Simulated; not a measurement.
# WC: a two-dimensional strain map

This session takes WC and sets out to strain the cell in the xy plane and along z independently.

Program: an electronic-structure code. Level of theory: DFT LDA, scalar-relativistic, plane waves, PAW. These are calculated values, not measurements.

### 1 The structure to begin with

The structure is hexagonal, space group P-6m2 (No. 187). Conventional cell: a = 2.901 Å, b = 2.901 Å, c = 2.829 Å, α = 90.00°, β = 90.00°, γ = 120.00°. Around W (site symmetry -6m2) lie 6 C at 2.19 Å. C (site symmetry -6m2) has 6 W at 2.19 Å as nearest neighbours.

Structure file:

```xyz
2
Lattice="2.9005 0.0000 0.0000 -1.4503 2.5119 0.0000 0.0000 0.0000 2.8290" Properties=species:S:1:pos:R:3 pbc="T T T"
W     0.0000    0.0000    0.0000
C     1.4503    0.8373    1.4145
```

The structure comes from the Crystallography Open Database.

### 2 Probe: one point at the start

File input.yaml:

```yaml
crystal:
  lattice:
    - [2.900501436, 0.0, 0.0]
    - [-1.450250718, 2.5119079273, 0.0]
    - [0.0, 0.0, 2.829]
  atoms:
    - { symbol: W, position: [0.0, 0.0, 0.0] }
    - { symbol: C, position: [0.6666666667, 0.3333333333, 0.5] }
basis:
  ecutwfc: 420
kpoints:
  mp_grid: { grid: [9, 9, 6] }
hamiltonian:
  xc: lda
scf:
  occupations: { method: gaussian, width: 0.1 }
output:
  forces: true
  stress: true
  eigenvalues: true
```

What it wrote, cut to the lines that bear on the results:

```text
[...]
SCF converged after 6 iterations
Free energy (F): -10373.325247 eV
[...]
E sigma→0 (E₀):  -10373.323370 eV
Entropy (-TS):   -0.003754 eV (-1.877 meV/atom)
Fermi energy:    20.432028 eV
[...]
--- Forces (eV/Å), atoms counted from 1 ---
  atom   1  W     -0.00000000     0.00000000     0.00000000
  atom   2  C      0.00000000     0.00000000     0.00000000
[...]
--- Stress (GPa, compression-positive) ---
       -6.002839      -0.000000       0.000000
       -0.000000      -6.002839       0.000000
        0.000000       0.000000      -9.125044
  P = ⅓ Tr σ = -7.0436 GPa (-70.436 kbar)
--- Band table (eV; the first three rows and the last of 48) ---
  k-point 0: bands = ["-53.4750", "-17.4909", "-17.3719", "-17.3719", "6.0531", "16.0554", "17.0383", "17.0383", "20.5188", "23.6214", "23.6214", "26.0355", "26.0355"]
[...]
```

Wall time 1.5 s (1 thread of an x86-64 CPU, shared host); peak memory 0.34 GiB.

The cell is taken as given, not relaxed at this level.

### 3 The reference: the undisturbed cell on the scan's mesh

input.yaml, as its differences from that of step 2:

```diff
@@ -11,3 +11,3 @@
 kpoints:
-  mp_grid: { grid: [9, 9, 6] }
+  mp_grid: { grid: [18, 18, 16] }
 hamiltonian:
@@ -15,3 +15,3 @@
 scf:
-  occupations: { method: gaussian, width: 0.1 }
+  occupations: { method: gaussian, width: 0.15 }
 output:
```

What it wrote, cut to the lines that bear on the results:

```text
Warning: RAYON_NUM_THREADS=1 ignored (pool sized by the plan → 1); use --threads N
[...]
Pseudopotentials: kind: paw
Pseudopotential: W, paw, valence charge 14, recommended cutoff 420 eV (normal), W.paw
Pseudopotential: C, paw, valence charge 4, recommended cutoff 420 eV (normal), C.paw
Functional definition: SPW92
[...]
Crystal: 2 atoms, lattice volume = 20.612 Å³
Basis set: ecut = 420 eV, 405 PW (Γ)
Bands: 13, of which v1, the nominal top of the filled ones, is band 9 counted from 1 (8 counted from 0)
Symmetry: 12 space group operations
Space group: P-6m2 (ITA 187), of the structure as read, at distance tolerance 2.7e-5 Å
k-points: 333 of 5184 (time reversal used)
[...]
SCF iter   1: F=—  HF=-10373.337773 eV  |F-HF|=—  |Δ(HF+E_count)|=         —  Δρ=1.15e-2  dr2=2.38e-2  ethr=1.77e-3  ⟨swp⟩=5.1  Hψ=21091  notcnv=0
[...]
the search or the solves at the SCF's close seem to have found levels that the self-consistency loop had missed (the run counts 1). By its estimate they hold under 1e-12 electrons; where the run keeps them, the occupations were computed again with them
[...]
SCF converged after 6 iterations
Free energy (F): -10373.333491 eV
[...]
E sigma→0 (E₀):  -10373.331676 eV
Entropy (-TS):   -0.003631 eV (-1.815 meV/atom)
Fermi energy:    20.412648 eV
[...]
--- Forces (eV/Å), atoms counted from 1 ---
  atom   1  W     -0.00000000     0.00000000     0.00000000
  atom   2  C      0.00000000     0.00000000     0.00000000
[...]
--- Stress (GPa, compression-positive) ---
       -6.753119      -0.000000       0.000000
        0.000000      -6.753119       0.000000
        0.000000       0.000000      -8.032756
  P = ⅓ Tr σ = -7.1797 GPa (-71.797 kbar)
--- Band table (eV; the first three rows and the last of 333) ---
  k-point 0: bands = ["-53.4810", "-17.4879", "-17.3816", "-17.3816", "6.0574", "16.0555", "17.0363", "17.0363", "20.5258", "23.6210", "23.6210", "26.0374", "26.0374"]
[...]
```

Wall time 10 s (1 thread of an x86-64 CPU, shared host); peak memory 0.45 GiB.

Reference values: F = -10373.3335 eV; pressure -7.18 GPa; largest force 0.000 eV/Å; gap on the mesh none (metal).

### 4 Next: a two-dimensional strain map

The cell is strained by p along both x and y and by q along z, with fractional coordinates fixed.

### 5 Point p = -0.080, q = -0.080

input.yaml, as its differences from that of step 3:

```diff
@@ -2,5 +2,5 @@
   lattice:
-    - [2.900501436, 0.0, 0.0]
-    - [-1.450250718, 2.5119079273, 0.0]
-    - [0.0, 0.0, 2.829]
+    - [2.6684613211, 0.0, 0.0]
+    - [-1.3342306606, 2.3109552931, 0.0]
+    - [0.0, 0.0, 2.60268]
   atoms:
```

What it wrote, cut to the lines that bear on the results:

```text
Warning: RAYON_NUM_THREADS=1 ignored (pool sized by the plan → 1); use --threads N
[...]
[... 4 set-up lines as earlier in the session ...]
[...]
Crystal: 2 atoms, lattice volume = 16.050 Å³
Basis set: ecut = 420 eV, 315 PW (Γ)
Bands: 13, of which v1, the nominal top of the filled ones, is band 9 counted from 1 (8 counted from 0)
[... 1 set-up line as earlier in the session ...]
Space group: P-6m2 (ITA 187), of the structure as read, at distance tolerance 2.5e-5 Å
k-points: 333 of 5184 (time reversal used)
[...]
SCF iter   1: F=—  HF=-10371.626130 eV  |F-HF|=—  |Δ(HF+E_count)|=         —  Δρ=1.13e-2  dr2=1.25e-2  ethr=1.77e-3  ⟨swp⟩=5.1  Hψ=21824  notcnv=0
[...]
SCF iter   6: F=-10371.622665 eV  HF=-10371.622665 eV  |F-HF|=7.17e-10  |Δ(HF+E_count)|=   3.84e-8  Δρ=3.84e-6  dr2=1.07e-9  ethr=5.56e-10  ⟨swp⟩=6.4  Hψ=20752  notcnv=0
[...]
SCF converged after 6 iterations
Free energy (F): -10371.622665 eV
[...]
E sigma→0 (E₀):  -10371.621061 eV
Entropy (-TS):   -0.003207 eV (-1.603 meV/atom)
Fermi energy:    27.124243 eV
[...]
--- Forces (eV/Å), atoms counted from 1 ---
  atom   1  W     -0.00000000     0.00000000     0.00000000
  atom   2  C      0.00000000     0.00000000     0.00000000
[...]
--- Stress (GPa, compression-positive) ---
      152.043576       0.000000       0.000000
        0.000000     152.043576       0.000000
        0.000000       0.000000     174.670498
  P = ⅓ Tr σ = 159.5859 GPa (1595.859 kbar)
--- Band table (eV; the first three rows and the last of 333) ---
  k-point 0: bands = ["-46.4749", "-10.4119", "-10.1623", "-10.1623", "10.7595", "20.9943", "22.4215", "22.4215", "27.3043", "31.5656", "31.5656", "34.1763", "34.1763"]
[...]
```

Wall time 6.7 s (1 thread of an x86-64 CPU, shared host); peak memory 0.42 GiB.

### 6 At p = -0.080, q = 0.000

input.yaml, as its differences from that of step 5:

```diff
@@ -4,3 +4,3 @@
     - [-1.3342306606, 2.3109552931, 0.0]
-    - [0.0, 0.0, 2.60268]
+    - [0.0, 0.0, 2.829]
   atoms:
```

What it wrote, cut to the lines that bear on the results:

```text
[...]
SCF converged after 6 iterations
Free energy (F): -10372.493292 eV
[...]
E sigma→0 (E₀):  -10372.492009 eV
Entropy (-TS):   -0.002565 eV (-1.283 meV/atom)
Fermi energy:    24.744586 eV
[...]
--- Forces (eV/Å), atoms counted from 1 ---
  atom   1  W     -0.00000000     0.00000000     0.00000000
  atom   2  C      0.00000000     0.00000000     0.00000000
[...]
--- Stress (GPa, compression-positive) ---
      107.476514       0.000000       0.000000
       -0.000000     107.476514       0.000000
        0.000000       0.000000      36.525675
  P = ⅓ Tr σ = 83.8262 GPa (838.262 kbar)
--- Band table (eV; the first three rows and the last of 333) ---
  k-point 0: bands = ["-48.9549", "-13.1770", "-12.5436", "-12.5436", "9.0388", "19.0688", "21.2019", "21.2019", "24.0557", "28.6248", "28.6248", "30.8454", "30.8454"]
[...]
```

Run time: 6.9 s. Hardware: 1 thread of an x86-64 CPU, shared host; peak memory 0.44 GiB.

### 7 p = -0.080, q = 0.080

input.yaml, as its differences from that of step 6:

```diff
@@ -4,3 +4,3 @@
     - [-1.3342306606, 2.3109552931, 0.0]
-    - [0.0, 0.0, 2.829]
+    - [0.0, 0.0, 3.05532]
   atoms:
```

What it wrote, cut to the lines that bear on the results:

```text
[...]
SCF converged after 6 iterations
Free energy (F): -10372.421051 eV
[...]
E sigma→0 (E₀):  -10372.419441 eV
Entropy (-TS):   -0.003219 eV (-1.610 meV/atom)
Fermi energy:    22.765920 eV
[...]
--- Forces (eV/Å), atoms counted from 1 ---
  atom   1  W     -0.00000000     0.00000000     0.00000000
  atom   2  C      0.00000000     0.00000000     0.00000000
[...]
--- Stress (GPa, compression-positive) ---
       76.491244      -0.000000       0.000000
        0.000000      76.491244       0.000000
        0.000000       0.000000     -45.637179
  P = ⅓ Tr σ = 35.7818 GPa (357.818 kbar)
--- Band table (eV; the first three rows and the last of 333) ---
  k-point 0: bands = ["-51.1105", "-15.4398", "-14.6248", "-14.6248", "7.6147", "17.2076", "20.0603", "20.0603", "21.3435", "26.2906", "26.2906", "28.0907", "28.0907"]
[...]
```

Run time: 6.9 s. Hardware: 1 thread of an x86-64 CPU, shared host; peak memory 0.44 GiB.

### 8 p = 0.000, q = -0.080

input.yaml, as its differences from that of step 7:

```diff
@@ -2,5 +2,5 @@
   lattice:
-    - [2.6684613211, 0.0, 0.0]
-    - [-1.3342306606, 2.3109552931, 0.0]
-    - [0.0, 0.0, 3.05532]
+    - [2.900501436, 0.0, 0.0]
+    - [-1.450250718, 2.5119079273, 0.0]
+    - [0.0, 0.0, 2.60268]
   atoms:
```

What it wrote, cut to the lines that bear on the results:

```text
[...]
SCF converged after 6 iterations
Free energy (F): -10372.943963 eV
[...]
E sigma→0 (E₀):  -10372.942228 eV
Entropy (-TS):   -0.003470 eV (-1.735 meV/atom)
Fermi energy:    22.564940 eV
[...]
--- Forces (eV/Å), atoms counted from 1 ---
  atom   1  W      0.00000000     0.00000000     0.00000000
  atom   2  C      0.00000000    -0.00000000     0.00000000
[...]
--- Stress (GPa, compression-positive) ---
       12.383551       0.000000      -0.000000
        0.000000      12.383551      -0.000000
       -0.000000      -0.000000      92.399131
  P = ⅓ Tr σ = 39.0554 GPa (390.554 kbar)
--- Band table (eV; the first three rows and the last of 333) ---
  k-point 0: bands = ["-51.2397", "-15.2377", "-15.2377", "-14.9563", "7.4451", "17.6034", "18.0910", "18.0910", "23.5342", "26.4054", "26.4054", "28.6859", "28.9841"]
[...]
```

Wall time 6.9 s (1 thread of an x86-64 CPU, shared host); peak memory 0.44 GiB.

### 9 Point p = 0.000, q = 0.080

input.yaml, as its differences from that of step 8:

```diff
@@ -4,3 +4,3 @@
     - [-1.450250718, 2.5119079273, 0.0]
-    - [0.0, 0.0, 2.60268]
+    - [0.0, 0.0, 3.05532]
   atoms:
```

What it wrote, cut to the lines that bear on the results:

```text
[...]
SCF converged after 6 iterations
Free energy (F): -10372.915809 eV
[...]
E sigma→0 (E₀):  -10372.914400 eV
Entropy (-TS):   -0.002817 eV (-1.409 meV/atom)
Fermi energy:    18.628767 eV
[...]
--- Forces (eV/Å), atoms counted from 1 ---
  atom   1  W     -0.00000000     0.00000000     0.00000000
  atom   2  C     -0.00000000     0.00000000     0.00000000
[...]
--- Stress (GPa, compression-positive) ---
      -17.135891      -0.000000       0.000000
        0.000000     -17.135891       0.000000
        0.000000       0.000000     -67.575988
  P = ⅓ Tr σ = -33.9493 GPa (-339.493 kbar)
--- Band table (eV; the first three rows and the last of 333) ---
  k-point 0: bands = ["-55.4193", "-19.5504", "-19.2465", "-19.2465", "4.8978", "14.5021", "16.0679", "16.0679", "18.0493", "21.4270", "21.4270", "23.5590", "23.5590"]
[...]
```

Wall time 7.9 s (1 thread of an x86-64 CPU, shared host); peak memory 0.46 GiB.

### 10 p = 0.080, q = -0.080

input.yaml, as its differences from that of step 9:

```diff
@@ -2,5 +2,5 @@
   lattice:
-    - [2.900501436, 0.0, 0.0]
-    - [-1.450250718, 2.5119079273, 0.0]
-    - [0.0, 0.0, 3.05532]
+    - [3.1325415509, 0.0, 0.0]
+    - [-1.5662707754, 2.7128605615, 0.0]
+    - [0.0, 0.0, 2.60268]
   atoms:
```

What it wrote, cut to the lines that bear on the results:

```text
Warning: RAYON_NUM_THREADS=1 ignored (pool sized by the plan → 1); use --threads N
[...]
[... 4 set-up lines as earlier in the session ...]
[...]
Crystal: 2 atoms, lattice volume = 22.118 Å³
Basis set: ecut = 420 eV, 441 PW (Γ)
Bands: 13, of which v1, the nominal top of the filled ones, is band 9 counted from 1 (8 counted from 0)
[... 1 set-up line as earlier in the session ...]
Space group: P-6m2 (ITA 187), of the structure as read, at distance tolerance 2.8e-5 Å
k-points: 333 of 5184 (time reversal used)
[...]
SCF iter   1: F=—  HF=-10372.484711 eV  |F-HF|=—  |Δ(HF+E_count)|=         —  Δρ=1.48e-2  dr2=5.33e-2  ethr=1.77e-3  ⟨swp⟩=5.2  Hψ=21336  notcnv=0
[...]
SCF iter   6: F=-10372.471109 eV  HF=-10372.471109 eV  |F-HF|=1.87e-10  |Δ(HF+E_count)|=   2.33e-9  Δρ=4.32e-6  dr2=1.19e-9  ethr=2.93e-10  ⟨swp⟩=3.4  Hψ=18174  notcnv=0
[...]
SCF converged after 6 iterations
Free energy (F): -10372.471109 eV
[...]
E sigma→0 (E₀):  -10372.468212 eV
Entropy (-TS):   -0.005794 eV (-2.897 meV/atom)
Fermi energy:    19.001243 eV
[...]
--- Forces (eV/Å), atoms counted from 1 ---
  atom   1  W      0.00000000     0.00000000     0.00000000
  atom   2  C      0.00000000    -0.00000000     0.00000000
[...]
--- Stress (GPa, compression-positive) ---
      -50.414022       0.000000      -0.000000
        0.000000     -50.414022       0.000000
       -0.000000       0.000000      47.742191
  P = ⅓ Tr σ = -17.6953 GPa (-176.953 kbar)
--- Band table (eV; the first three rows and the last of 333) ---
  k-point 0: bands = ["-55.1416", "-19.2458", "-19.2458", "-18.7095", "4.8887", "14.6363", "14.6797", "14.6797", "20.6311", "22.3888", "22.3888", "23.6078", "24.6150"]
[...]
```

Wall time 7.6 s (1 thread of an x86-64 CPU, shared host); peak memory 0.46 GiB.

(Continued in part 2 of 2.)
